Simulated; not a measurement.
**TePt: other elements on the same sites**

Aim: put other elements on the sites of TePt (Pt → Ni, Te → O; Te → I), relax each crystal within the symmetry of the start, and see how size, gap and stability follow.

Computed with an electronic-structure code (DFT PBEsol, scalar-relativistic, plane waves, PAW, unless a step's input says otherwise).

3 further runs of the same task are left out: 3 set aside as unsound or not needed. Runs told in other sessions of the task aren't counted.

**1. Starting point**

It takes space group P6_3/mmc (No. 194, hexagonal). The conventional cell has a = 4.223 Å, b = 4.223 Å, c = 5.542 Å, α = 90.00°, β = 90.00°, γ = 120.00°. Te (site symmetry -6m2) has 6 Pt at 2.80 Å in its first shell of neighbours. Around Pt (site symmetry -3m) lie 2 Pt at 2.77 Å and 6 Te at 2.80 Å.

As a file:

```xyz
4
Lattice="4.2231 0.0000 0.0000 -2.1116 3.6574 0.0000 0.0000 0.0000 5.5416" Properties=species:S:1:pos:R:3 pbc="T T T"
Te    0.0000    2.4382    1.3854
Te    2.1116    1.2191    4.1562
Pt    0.0000    0.0000    0.0000
Pt    0.0000    0.0000    2.7708
```

This cell was relaxed beforehand with the same method: volume 21.40 Å³/atom, gap on the mesh none (metal).

**2. Pt → Ni, Te → O: the starting cell**

The start of NiO: fractional positions of relaxed TePt, cell scaled by 0.787, a guess from tabulated radii. Atoms that may carry a moment start with parallel spins.

**3. Probe: one point at the start (NiO)**

input.yaml reads:

```yaml
crystal:
  lattice:
    - [3.3217672715, 0.0, 0.0]
    - [-1.6608836358, 2.8767348426, 0.0]
    - [0.0, 0.0, 4.3588509678]
  atoms:
    - { symbol: O, position: [0.3333333333, 0.6666666667, 0.25] }
    - { symbol: O, position: [0.6666666667, 0.3333333333, 0.75] }
    - { symbol: Ni, position: [0.0, 0.0, 0.0], spin: 2.0 }
    - { symbol: Ni, position: [0.0, 0.0, 0.5], spin: 2.0 }
basis:
  ecutwfc: 420
kpoints:
  mp_grid: { grid: [6, 6, 4] }
hamiltonian:
  xc: pbesol
scf:
  occupations: { method: gaussian, width: 0.1 }
  lower_state_search: "off"
output:
  forces: true
  stress: true
  eigenvalues: true
  populations: true
magnetization:
  spin_polarized: true
```

The run is started by

```sh
> dft run input.yaml --threads 1 --pin off --max-ram 2560MiB --backend cpu --events-out ev --progress --plain --runs-dir out
```

The log of the run, cut to the lines that bear on the results:

```text
Warning: RAYON_NUM_THREADS=1 ignored (pool sized by the plan → 1); use --threads N
[...]
Pseudopotentials: kind: paw
Pseudopotential: O, paw, valence charge 6, recommended cutoff 420 eV (normal), O.paw
Pseudopotential: Ni, paw, valence charge 18, recommended cutoff 420 eV (normal), Ni.paw
Functional definition: PBEsol
[...]
Crystal: 4 atoms, lattice volume = 41.652 Å³
Basis set: ecut = 420 eV, 855 PW (Γ), exchange–correlation on 48×48×60 points (8 copies of the dense FFT grid, shifted against one another)
Bands: 32, of which v1, the nominal top of the filled ones, is band 24 counted from 1 (23 counted from 0)
Symmetry: 24 space group operations
Space group: P63/mmc (ITA 194), of the structure as read, at distance tolerance 3.5e-5 Å
[...]
Fermi energy:    11.248157 eV
[...]
--- Forces (eV/Å), atoms counted from 1 ---
  atom   1  O      0.00000000     0.00000000     0.00000000
  atom   2  O     -0.00000000    -0.00000000     0.00000000
  atom   3  Ni     0.00000000     0.00000000    -0.00000000
  atom   4  Ni     0.00000000    -0.00000000     0.00000000
[...]
--- Stress (GPa, compression-positive) ---
      -30.993743       0.000000       0.000000
       -0.000000     -30.993743       0.000000
        0.000000       0.000000      17.583883
  P = ⅓ Tr σ = -14.8012 GPa (-148.012 kbar)
--- Band table (eV; the first three rows and the last of 42) ---
[...]
--- Löwdin populations: 4 sites ---
  site symbol       q [e]    m [muB]
     0      O      6.8618     0.5399
     1      O      6.8618     0.5399
     2     Ni     17.0115     1.4487
     3     Ni     17.0115     1.4487
  spilling = 0.005278 (of n_electrons = 48.000000)
```

It took 2.4 s on 1 thread of Intel Xeon 6975P-C (Granite Rapids), shared host; peak memory 0.38 GiB.

Site by site:

```csv
atom,moment in the atom's sphere (μB),Löwdin electrons
O1,0.46,6.86
O2,0.46,6.86
Ni3,1.50,17.01
Ni4,1.50,17.01
```

The Löwdin counts miss 0.25 of the 48 electrons, which the atomic orbitals do not span, so they are no charges.

From the probe: pressure -14.8 GPa, largest force 0.00 eV/Å, gap on this mesh none (metal). With stress or forces this large, a rough relaxation on a coarse mesh goes ahead of the careful one.

**4. Rough relaxation on the coarse mesh (NiO)**

input.yaml reads:

```yaml
crystal:
  lattice:
    - [3.3217672715, 0.0, 0.0]
    - [-1.6608836358, 2.8767348426, 0.0]
    - [0.0, 0.0, 4.3588509678]
  atoms:
    - { symbol: O, position: [0.3333333333, 0.6666666667, 0.25], spin: 0.51 }
    - { symbol: O, position: [0.6666666667, 0.3333333333, 0.75], spin: 0.51 }
    - { symbol: Ni, position: [0.0, 0.0, 0.0], spin: 1.64 }
    - { symbol: Ni, position: [0.0, 0.0, 0.5], spin: 1.64 }
basis:
  ecutwfc: 420
kpoints:
  mp_grid: { grid: [6, 6, 6] }
hamiltonian:
  xc: pbesol
scf:
  occupations: { method: gaussian, width: 0.1 }
output:
  forces: true
  stress: true
  eigenvalues: true
  populations: true
magnetization:
  spin_polarized: true
relax:
  adjacent_minimum: "off"
  f_tol: 0.05
  max_steps: 60
  cell: { stress_tol: 0.5 }
```

The run is started by

```sh
> dft run input.yaml --threads 1 --pin off --max-ram 2560MiB --backend cpu --events-out ev --progress --plain --runs-dir out
```

The log of the run:

```text
Warning: RAYON_NUM_THREADS=1 ignored (pool sized by the plan → 1); use --threads N
Engine: dft, x86_64-unknown-linux-gnu
Pseudopotentials: kind: paw
Pseudopotential: O, paw, valence charge 6, recommended cutoff 420 eV (normal), O.paw
Pseudopotential: Ni, paw, valence charge 18, recommended cutoff 420 eV (normal), Ni.paw
Functional definition: PBEsol
  exchange = pbesol_x
  correlation = pbesol_c
Crystal: 4 atoms, lattice volume = 41.652 Å³
Basis set: ecut = 420 eV, 855 PW (Γ), exchange–correlation on 48×48×60 points (8 copies of the dense FFT grid, shifted against one another)
Bands: 32, of which v1, the nominal top of the filled ones, is band 24 counted from 1 (23 counted from 0)
Symmetry: 24 space group operations
Space group: P63/mmc (ITA 194), of the structure as read, at distance tolerance 3.5e-5 Å
Magnetic group: BNS 194.263 (UNI 1493), of the structure as read, at distance tolerance 3.5e-5 Å
k-points: 28 of 216
Non-local potential: O, projectors of the file, l = 0: 2, l = 1: 2, l = 2: 1
Non-local potential: Ni, projectors of the file, l = 0: 3, l = 1: 2, l = 2: 3, l = 3: 1
PAW form: soft (Blöchl's): semilocal exchange-correlation on the pseudo side does not see the compensation charge
PAW frozen core: O, regenerated for the run's functional, and the local potential with it (the file was generated under x = pbe(κ = 0.804, μ = 0.2195149727645171), c = pbe(β = 0.06672455060314922))
PAW frozen core: Ni, regenerated for the run's functional, and the local potential with it (the file was generated under x = pbe(κ = 0.804, μ = 0.2195149727645171), c = pbe(β = 0.06672455060314922))
PAW one-centre angular grid: O, 110 points (default); XC on 64 Gauss nodes
PAW one-centre angular grid: Ni, 590 points (default); XC on 64 Gauss nodes
Initial density: superposition of atomic densities (chi_scale 0.1, normalization cell, long waves kept (reshape's long-wave potential 0.00 eV rms))
Starting moments: Σ|m| = 4.3 μB on 4 of 4 sites
Initial wavefunctions: pseudopotential atomic-orbital guess
Functional: x = pbesol(κ = 0.804, μ = 0.12345679012345678), c = pbesol(β = 0.046)
SCF iter   1: F=—  HF=-12725.984289 eV  |F-HF|=—  |Δ(HF+E_count)|=         —  Δρ=1.68e-1 (↑9.60e-2 ↓1.68e-1)  dr2=2.33e1  dr2_m=8.64e-1  M=2.942 μB ∫|m|=2.959 μB  β_m=0.30  ethr=3.10e-3  ⟨swp⟩=5.4  Hψ=6465  notcnv=0
Mixer restart at iter 1: flushing history
preconditioner: auto → Kerker (q_TF=auto, 2.794 Å⁻¹)  [metal: Δε(μ)=0.017 eV  Ē_g=11.783 eV  σ=0.100 eV  W_gap=0.10  n_scr=20 (ndim 8)  ℏωp=32.5 eV  f_vac=0.000  D(μ)=6.08/eV (n_scr^D=96)]
spin=Collinear: Kerker preconditioning applied to the charge; magnetization (m = ρ↑ − ρ↓) channel mixes plain (no charge-response kernel on spin).
SCF iter   2: F=—  HF=-12725.665837 eV  |F-HF|=—  |Δ(HF+E_count)|=   3.18e-1  Δρ=6.68e-2 (↑3.87e-2 ↓6.68e-2)  dr2=4.63e0  dr2_m=2.08e-1  M=3.125 μB ∫|m|=3.148 μB  β_m=0.38  ethr=3.10e-3  ⟨swp⟩=3.0  Hψ=4066  notcnv=0  defer=147
SCF iter   3: F=—  HF=-12726.129407 eV  |F-HF|=—  |Δ(HF+E_count)|=   4.64e-1  Δρ=3.06e-2 (↑1.64e-2 ↓3.06e-2)  dr2=9.99e-1  dr2_m=4.98e-2  M=3.134 μB ∫|m|=3.168 μB  β_m=0.50  ethr=3.10e-3  ⟨swp⟩=2.4  Hψ=2864  notcnv=0  defer=145
SCF iter   4: F=—  HF=-12726.710744 eV  |F-HF|=—  |Δ(HF+E_count)|=   5.81e-1  Δρ=1.93e-2 (↑1.38e-2 ↓1.93e-2)  dr2=2.36e-1  dr2_m=1.54e-2  M=3.216 μB ∫|m|=3.260 μB  β_m=0.75  ethr=2.08e-3  ⟨swp⟩=2.1  Hψ=2522  notcnv=0  defer=142
SCF iter   5: F=—  HF=-12727.006113 eV  |F-HF|=—  |Δ(HF+E_count)|=         —  Δρ=3.46e-2 (↑2.31e-2 ↓3.46e-2)  dr2=1.33e-1  dr2_m=2.90e-1  M=3.829 μB ∫|m|=3.872 μB  β_m=0.75  ethr=4.92e-4  ⟨swp⟩=2.1  Hψ=3181  notcnv=0  defer=143
Mixer restart at iter 5: flushing history
SCF iter   6: F=—  HF=-12727.065227 eV  |F-HF|=—  |Δ(HF+E_count)|=   5.91e-2  Δρ=1.53e-2 (↑1.53e-2 ↓9.43e-3)  dr2=2.28e-2  dr2_m=5.18e-2  M=3.914 μB ∫|m|=3.964 μB  β_m=0.87  ethr=2.78e-4  ⟨swp⟩=2.1  Hψ=3322  notcnv=0  defer=144
SCF iter   7: F=—  HF=-12727.123306 eV  |F-HF|=—  |Δ(HF+E_count)|=   5.81e-2  Δρ=2.10e-2 (↑8.75e-3 ↓2.10e-2)  dr2=2.04e-1  dr2_m=1.62e-2  M=3.971 μB ∫|m|=4.029 μB  β_m=0.66  ethr=4.75e-5  ⟨swp⟩=2.2  Hψ=3655  notcnv=0  defer=146  recentre
SCF iter   8: F=—  HF=-12727.049186 eV  |F-HF|=—  |Δ(HF+E_count)|=   7.41e-2  Δρ=2.24e-3 (↑1.65e-3 ↓2.24e-3)  dr2=2.19e-3  dr2_m=1.46e-4  M=3.961 μB ∫|m|=4.019 μB  β_m=0.83  ethr=4.75e-5  ⟨swp⟩=2.1  Hψ=3750  notcnv=0  defer=148
SCF iter   9: F=—  HF=-12727.050567 eV  |F-HF|=—  |Δ(HF+E_count)|=   1.38e-3  Δρ=1.28e-3 (↑7.00e-4 ↓1.28e-3)  dr2=8.80e-4  dr2_m=9.08e-5  M=3.953 μB ∫|m|=4.012 μB  β_m=0.92  ethr=4.56e-6  ⟨swp⟩=2.1  Hψ=2791  notcnv=0  defer=148
SCF iter  10: F=—  HF=-12727.050741 eV  |F-HF|=—  |Δ(HF+E_count)|=   1.74e-4  Δρ=5.41e-4 (↑1.24e-4 ↓5.41e-4)  dr2=1.18e-4  dr2_m=3.02e-5  M=3.952 μB ∫|m|=4.012 μB  β_m=0.88  ethr=1.83e-6  ⟨swp⟩=2.0  Hψ=2268  notcnv=0  defer=148
SCF iter  11: F=—  HF=-12727.050717 eV  |F-HF|=—  |Δ(HF+E_count)|=   2.36e-5  Δρ=1.60e-4 (↑7.77e-5 ↓1.60e-4)  dr2=1.42e-5  dr2_m=1.40e-6  M=3.953 μB ∫|m|=4.013 μB  β_m=0.94  ethr=2.46e-7  ⟨swp⟩=2.0  Hψ=2394  notcnv=0  defer=148
SCF iter  12: F=—  HF=-12727.050733 eV  |F-HF|=—  |Δ(HF+E_count)|=   1.58e-5  Δρ=1.79e-5 (↑1.74e-5 ↓1.79e-5)  dr2=6.17e-7  dr2_m=9.77e-9  M=3.953 μB ∫|m|=4.013 μB  β_m=0.97  ethr=2.95e-8  ⟨swp⟩=2.2  Hψ=2584  notcnv=0  defer=148
SCF iter  13: F=—  HF=-12727.050733 eV  |F-HF|=—  |Δ(HF+E_count)|=   3.70e-7  Δρ=9.28e-6 (↑3.39e-6 ↓9.28e-6)  dr2=4.33e-8  dr2_m=9.14e-9  M=3.953 μB ∫|m|=4.013 μB  β_m=0.99  ethr=1.29e-9  ⟨swp⟩=2.1  Hψ=2511  notcnv=0  defer=148
SCF iter  14: F=-12727.050733 eV  HF=-12727.050733 eV  |F-HF|=1.43e-8  |Δ(HF+E_count)|=   8.08e-9  Δρ=7.06e-6 (↑1.91e-6 ↓7.06e-6)  dr2=1.76e-8  dr2_m=5.85e-9  M=3.953 μB ∫|m|=4.013 μB  ethr=9.02e-11  ⟨swp⟩=7.8  Hψ=7729  notcnv=0
SCF 1 converged in 14 iterations: F = -12727.050733 eV  dr2 = 1.76e-8
relax step   1: F+E_penalty+E_count = -12727.05073306 eV  Δ(F+E_penalty+E_count) = +0.000e0 eV  max|allowed force component| = 4.973e-17 eV/Å  Δτ_max = 0.0000 Å  P = -14.789 GPa  Ω = 41.652 Å³  (14 SCF iters, dr2 threshold 1.00e-7 eV, accepted)
[... from here on, the SCF cycles and remarks between the steps are left out ...]
relax step   2: F+E_penalty+E_count = -12727.84319502 eV  Δ(F+E_penalty+E_count) = -7.925e-1 eV  max|allowed force component| = 9.252e-18 eV/Å  Δτ_max = 0.0000 Å  P = -8.778 GPa  Ω = 38.944 Å³  energy of the carried Pulay correction = +1.013e-2 eV  (10 SCF iters, dr2 threshold 4.00e-7 eV, accepted)
relax step   3: F+E_penalty+E_count = -12728.30660738 eV  Δ(F+E_penalty+E_count) = -4.634e-1 eV  max|allowed force component| = 8.674e-18 eV/Å  Δτ_max = 0.0000 Å  P = -1.855 GPa  Ω = 36.307 Å³  energy of the carried Pulay correction = +2.067e-2 eV  (10 SCF iters, dr2 threshold 4.00e-7 eV, accepted)
relax step   4: F+E_penalty+E_count = -12728.47412332 eV  Δ(F+E_penalty+E_count) = -1.675e-1 eV  max|allowed force component| = 4.163e-17 eV/Å  Δτ_max = 0.0000 Å  P = -3.405 GPa  Ω = 35.155 Å³  energy of the carried Pulay correction = +2.494e-2 eV  (29 SCF iters, dr2 threshold 4.00e-7 eV, accepted)
relax step   5: F+E_penalty+E_count = -12728.43689958 eV  Δ(F+E_penalty+E_count) = +3.722e-2 eV  max|allowed force component| = 4.279e-17 eV/Å  Δτ_max = 0.0000 Å  P = +12.967 GPa  Ω = 32.753 Å³  energy of the carried Pulay correction = +3.610e-2 eV  (10 SCF iters, dr2 threshold 4.00e-7 eV, rejected (line search))
relax step   6: F+E_penalty+E_count = -12728.49326385 eV  Δ(F+E_penalty+E_count) = -1.914e-2 eV  max|allowed force component| = 1.850e-17 eV/Å  Δτ_max = 0.0000 Å  P = -0.401 GPa  Ω = 34.520 Å³  energy of the carried Pulay correction = +2.765e-2 eV  (12 SCF iters, accepted)
relax step   7: F+E_penalty+E_count = -12728.49400943 eV  Δ(F+E_penalty+E_count) = -7.456e-4 eV  max|allowed force component| = 8.095e-17 eV/Å  Δτ_max = 0.0000 Å  P = +0.020 GPa  Ω = 34.424 Å³  energy of the carried Pulay correction = +2.805e-2 eV  (9 SCF iters, dr2 threshold 4.00e-7 eV, accepted)
relax step   8: F+E_penalty+E_count = -12728.51805350 eV  Δ(F+E_penalty+E_count) = -2.404e-2 eV  max|allowed force component| = 3.701e-17 eV/Å  Δτ_max = 0.0000 Å  P = +0.950 GPa  Ω = 34.424 Å³  stress off target by 3.39e0 GPa  SCF on the basis re-selected at this cell (its energy is not comparable with the rows above)  (15 SCF iters)
relax step   9: F+E_penalty+E_count = -12728.52258783 eV  Δ(F+E_penalty+E_count) = -4.534e-3 eV  max|allowed force component| = 1.850e-17 eV/Å  Δτ_max = 0.0000 Å  P = +0.347 GPa  Ω = 34.433 Å³  energy of the carried Pulay correction = -2.152e-5 eV  (10 SCF iters, dr2 threshold 4.00e-7 eV, accepted)
relax step  10: F+E_penalty+E_count = -12728.52259833 eV  Δ(F+E_penalty+E_count) = -1.050e-5 eV  max|allowed force component| = 2.313e-17 eV/Å  Δτ_max = 0.0000 Å  P = -0.026 GPa  Ω = 34.469 Å³  energy of the carried Pulay correction = -1.944e-4 eV  (9 SCF iters, dr2 threshold 4.00e-7 eV, accepted)
relax step  11: F+E_penalty+E_count = -12728.52291128 eV  Δ(F+E_penalty+E_count) = -3.130e-4 eV  max|allowed force component| = 2.024e-17 eV/Å  Δτ_max = 0.0000 Å  P = +0.002 GPa  Ω = 34.469 Å³  stress off target by 8.42e-2 GPa  SCF on the basis re-selected at this cell (its energy is not comparable with the rows above)  (6 SCF iters)
basis re-selected at this cell: Δ(F+E_penalty+E_count) = -3.130e-4 eV, ΔP = +0.028 GPa vs the last step (what re-selecting the basis moved, of the pressure what is left beyond the Pulay correction that the steps carried, after the strain that the cell walked since its last selection, with what the two solves' SCF thresholds leave and, on support functions, any second-order correction that the steps lacked; it is no measure of the basis error at this ecutwfc). This SCF's stress stands 8.42e-2 GPa from its target on what of the cell is left free (relax.cell.stress_tol is 5.00e-1 GPa) and its largest allowed force component is 2.02e-17 eV/Å (relax.f_tol is 5.00e-2 eV/Å): within both
SCF converged after 6 iterations
Magnetization: 0.5341 μB (24.2670 up, 23.7330 down)
Absolute magnetization: 0.5380 μB (∫|ρ↑−ρ↓|, with the PAW one-centre terms)
Spin contamination: 0.0017 ħ² per cell (⟨S²⟩ above its minimum at these occupations)
Per-site moments (μB) at R_I (Å): [(0.04688189592696107, 0.8469981687406452), (0.04688189592696107, 0.8469981687406449), (0.21348229651835746, 0.8469981687406449), (0.21348229651835723, 0.8469981687406449)]
Free energy (F): -12728.522911 eV
Harris-Foulkes:  -12728.522911 eV  (|F-HF|=1.18e-9)
Internal energy: -12728.506272 eV  (E = F + TS)
E sigma→0 (E₀):  -12728.514592 eV
Entropy (-TS):   -0.016639 eV (-4.160 meV/atom)
Fermi energy:    15.472618 eV
--- Per-component energies (eV) ---
  E_band       = -605.539316
  E_kinetic    = 909.564853
  E_local      = -7903.830836  (includes V_loc(G=0)·N_el)
  E_nonlocal   = 1388.185491
  E_hartree    = 3268.128038
  E_xc         = -311.255495
  E_vxc        = -401.289782  (∫ρ·V_xc dr)
  E_paw        = -3503.573227  (= ΣΔE_a)
  E_vpaw       = -1134.427251  (= ΣTr[D̂ρ^β])
  E_aug_tail   = 0.005832  (compensation charges beyond the density's cutoff)
  E_ewald      = -6576.196081
  E_core_change = 0.465154  (= ΣΔE_core)
  E_smearing   = -0.016639  (= −TS)
  E_closure    = 0.000000  (closes the sum)
  Σ components = -12728.522911   (vs F -12728.522911, Δ=0.00e0)
--- Forces (eV/Å), atoms counted from 1 ---
  atom   1  O      0.00000000     0.00000000    -0.00000000
  atom   2  O     -0.00000000     0.00000000     0.00000000
  atom   3  Ni     0.00000000     0.00000000     0.00000000
  atom   4  Ni     0.00000000    -0.00000000     0.00000000
  max |Σ_I F_I| component: 2.31e-18 eV/Å
--- Stress (GPa, compression-positive) ---
       -0.039062      -0.000000       0.000000
       -0.000000      -0.039062       0.000000
        0.000000       0.000000       0.084201
  P = ⅓ Tr σ = 0.0020 GPa (0.020 kbar)
--- Band table (eV; the first three rows and the last of 56) ---
  k-point 0 ↑: bands = ["-87.6416", "-87.6304", "-48.3449", "-48.2267", "-48.1507", "-48.1507", "-48.1400", "-48.1400", "-5.6096", "-4.2861", "6.4131", "9.7821", "9.7821", "11.5458", "12.0688", "12.1705", "12.1705", "13.3849", "13.3849", "13.3854", "13.3854", "14.2583", "14.2583", "15.0946", "16.3541", "16.3541", "17.1562", "21.6254", "24.8907", "31.3763", "31.3763", "33.2298"]
[... 3 lines left out ...]
--- Relaxed structure (9 steps of the walk, 8 accepted, 2 SCFs on fresh bases) ---
  F+E_penalty+E_count = -12728.52291128 eV   max|allowed force component| = 2.024e-17 eV/Å   (the final SCF, on the basis selected at the relaxed cell)
  cell:  # Å, volume = 34.4691 Å³
    - [2.820734866075433, 2.451335412283865e-11, 0.0]
    - [-1.4103674330589457, 2.4428280513495646, 0.0]
    - [0.0, 0.0, 5.002363950553049]
  atoms:
    - { symbol: O, position: [0.3333333333333333, 0.6666666666666666, 0.25000000000000006] }
    - { symbol: O, position: [0.6666666666666667, 0.3333333333333333, 0.7500000000000001] }
    - { symbol: Ni, position: [8.135346424757422e-34, 7.096712096083449e-34, -5.925765618709623e-35] }
    - { symbol: Ni, position: [1.299063821215297e-33, 8.690225142563379e-34, 0.5000000000000001] }
--- Löwdin populations: 4 sites ---
  site symbol       q [e]    m [muB]
     0      O      6.7942     0.0596
     1      O      6.7942     0.0596
     2     Ni     17.0908     0.2085
     3     Ni     17.0908     0.2085
  spilling = 0.004792 (of n_electrons = 48.000000)
```

Run time: 34 s. Hardware: 1 thread of Intel Xeon 6975P-C (Granite Rapids), shared host; peak memory 0.42 GiB.

The steps of the relaxation:

```csv
step,E - E(step 1) (eV/cell),largest force component (eV/Å),pressure (GPa),volume (Å³)
1,0.0000,0.0000,-14.79,41.65
2,-0.7925,0.0000,-8.78,38.94
3,-1.2559,0.0000,-1.86,36.31
4,-1.4234,0.0000,-3.41,35.15
5,-1.3862,0.0000,12.97,32.75
6,-1.4425,0.0000,-0.40,34.52
7,-1.4433,0.0000,0.02,34.42
8,-1.4673,0.0000,0.95,34.42
9,-1.4719,0.0000,0.35,34.43
10,-1.4719,0.0000,-0.03,34.47
11,-1.4722,0.0000,0.00,34.47
```

Step 1 is the start. Steps 8, 11 each repeat the geometry before them on a plane-wave basis chosen anew, so the energy can jump there without any move. Step 5 was tried and not accepted.

|  | before | after | change |
| --- | --- | --- | --- |
| a (Å) | 3.322 | 2.821 | -15.1 % |
| b (Å) | 3.322 | 2.821 | -15.1 % |
| c (Å) | 4.359 | 5.002 | +14.8 % |
| volume (Å³/atom) | 10.41 | 8.62 | -17.2 % |
| shortest distance (Å) | 2.179 | 2.053 | -5.8 % |
| space group (0.01 Å) | P6_3/mmc | P6_3/mmc | same |

Forces and stress were held to the start's 24 operations: a distortion of lower symmetry was not tested.

By site:

```csv
atom,moment in the atom's sphere (μB),Löwdin electrons
O1,0.05,6.79
O2,0.05,6.79
Ni3,0.21,17.09
Ni4,0.21,17.09
```

The Löwdin counts miss 0.23 of the 48 electrons, which the atomic orbitals do not span, so they are no charges.

[end of part 1 of 3]
